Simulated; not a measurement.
**CaMgNi4: a trial structure relaxed**

Aim: relax CaMgNi4 from this start, structure listed in a database for this formula (F-43m, No. 216), and see where it ends.

Program: an electronic-structure code. Level of theory: DFT PBE, scalar-relativistic, plane waves, PAW. These are calculated values, not measurements.

## Step 1: The structure to begin with

The structure is cubic, space group F-43m (No. 216). Conventional cell: a = 6.944 Å, b = 6.944 Å, c = 6.944 Å, α = 90.00°, β = 90.00°, γ = 90.00°. Ca (site symmetry -43m) has 12 Ni at 2.88 Å and 4 Mg at 3.01 Å in its first shell of neighbours. Mg (site symmetry -43m) is surrounded by 12 Ni at 2.88 Å and 4 Ca at 3.01 Å. Ni (site symmetry 3m) has 6 Ni at 2.44 to 2.47 Å and 3 Mg at 2.88 Å and 3 Ca at 2.88 Å in its first shell of neighbours.

Structure file:

```cif
data_structure
_symmetry_space_group_name_H-M 'P 1'
_symmetry_Int_Tables_number 1
_cell_length_a 4.9102
_cell_length_b 4.9102
_cell_length_c 4.9102
_cell_angle_alpha 60.000
_cell_angle_beta 60.000
_cell_angle_gamma 60.000
_cell_volume 83.71
loop_
_atom_site_label
_atom_site_type_symbol
_atom_site_fract_x
_atom_site_fract_y
_atom_site_fract_z
_atom_site_occupancy
Ca1 Ca 0.50000 0.50000 0.50000 1
Mg1 Mg 0.75000 0.75000 0.75000 1
Ni1 Ni 0.12406 0.12406 0.12406 1
Ni2 Ni 0.62783 0.12406 0.12406 1
Ni3 Ni 0.12406 0.62783 0.12406 1
Ni4 Ni 0.12406 0.12406 0.62783 1
```

## Step 2: Probe: one point at the start

Contents of input.yaml:

```yaml
crystal:
  lattice:
    - [0.0, 3.4720669199, 3.4720669199]
    - [3.4720669199, 0.0, 3.4720669199]
    - [3.4720669199, 3.4720669199, 0.0]
  atoms:
    - { symbol: Ca, position: [0.5, 0.5, 0.5] }
    - { symbol: Mg, position: [0.75, 0.75, 0.75] }
    - { symbol: Ni, position: [0.12405621, 0.12405621, 0.12405621], spin: 2.0 }
    - { symbol: Ni, position: [0.62783138, 0.12405621, 0.12405621], spin: 2.0 }
    - { symbol: Ni, position: [0.12405621, 0.62783138, 0.12405621], spin: 2.0 }
    - { symbol: Ni, position: [0.12405621, 0.12405621, 0.62783138], spin: 2.0 }
basis:
  ecutwfc: 420
kpoints:
  mp_grid: { grid: [4, 4, 4] }
hamiltonian:
  xc: pbe
scf:
  occupations: { method: gaussian, width: 0.1 }
  lower_state_search: "off"
output:
  forces: true
  stress: true
  eigenvalues: true
  populations: true
magnetization:
  spin_polarized: true
```

Command:

```sh
dft run input.yaml --threads 1 --pin off --max-ram 2560MiB --backend cpu --events-out ev --progress --plain --runs-dir out
```

Log, cut to the lines that bear on the results:

```text
Warning: RAYON_NUM_THREADS=1 ignored (pool sized by the plan → 1); use --threads N
[...]
Pseudopotentials: kind: paw
Pseudopotential: Ca, paw, valence charge 10, recommended cutoff 420 eV (normal), Ca.paw
Pseudopotential: Mg, paw, valence charge 10, recommended cutoff 420 eV (normal), Mg.paw
Pseudopotential: Ni, paw, valence charge 18, recommended cutoff 420 eV (normal), Ni.paw
Functional definition: PBE
[...]
Crystal: 6 atoms, lattice volume = 83.713 Å³
Basis set: ecut = 420 eV, 1639 PW (Γ), exchange–correlation on 72×72×72 points (8 copies of the dense FFT grid, shifted against one another)
Bands: 60, of which v1, the nominal top of the filled ones, is band 46 counted from 1 (45 counted from 0)
Symmetry: 24 space group operations
Space group: F-43m (ITA 216), of the structure as read, at distance tolerance 4.4e-5 Å
[...]
WARN: the starting moments were not kept: the SCF closed with an absolute magnetisation of 3.4e-4 μB, where they sum to 8 μB in size (4 sites). That is at most 0.1 of that sum. Measured as dr2_m measures the in/out step, that magnetisation stands 7.6e-8 eV from none, at or under the [...]
--- Forces (eV/Å), atoms counted from 1 ---
  atom   1  Ca    -0.00000000     0.00000000     0.00000000
  atom   2  Mg     0.00000000    -0.00000000    -0.00000000
  atom   3  Ni     0.03609650     0.03609650     0.03609650
  atom   4  Ni     0.03609650    -0.03609650    -0.03609650
  atom   5  Ni    -0.03609650     0.03609650    -0.03609650
  atom   6  Ni    -0.03609650    -0.03609650     0.03609650
[...]
--- Stress (GPa, compression-positive) ---
        3.450424       0.000000       0.000000
        0.000000       3.450424      -0.000000
       -0.000000      -0.000000       3.450424
  P = ⅓ Tr σ = 3.4504 GPa (34.504 kbar)
--- Band table (eV; the first three rows and the last of 16) ---
[...]
--- Löwdin populations: 6 sites ---
  site symbol       q [e]    m [muB]
     0     Ca      8.7292     0.0000
     1     Mg      9.0345     0.0000
     2     Ni     18.1419     0.0001
     3     Ni     18.1419     0.0001
     4     Ni     18.1419     0.0001
     5     Ni     18.1419     0.0001
  spilling = 0.018137 (of n_electrons = 92.000000)
```

Run time: 23 s. Hardware: 1 thread of Arm Neoverse V1, shared host; peak memory 0.36 GiB.

Site by site:

```
atom  Löwdin electrons
 Ca1              8.73
 Mg2              9.03
 Ni3             18.14
 Ni4             18.14
 Ni5             18.14
 Ni6             18.14
```

The Löwdin counts miss 1.67 of the 92 electrons, which the atomic orbitals do not span, so they are no charges.

From the probe: pressure 3.5 GPa, largest force 0.06 eV/Å, gap on this mesh none (metal). By this gap the next run takes a mesh of 10×10×10.

(Continued in part 2 of 3.)
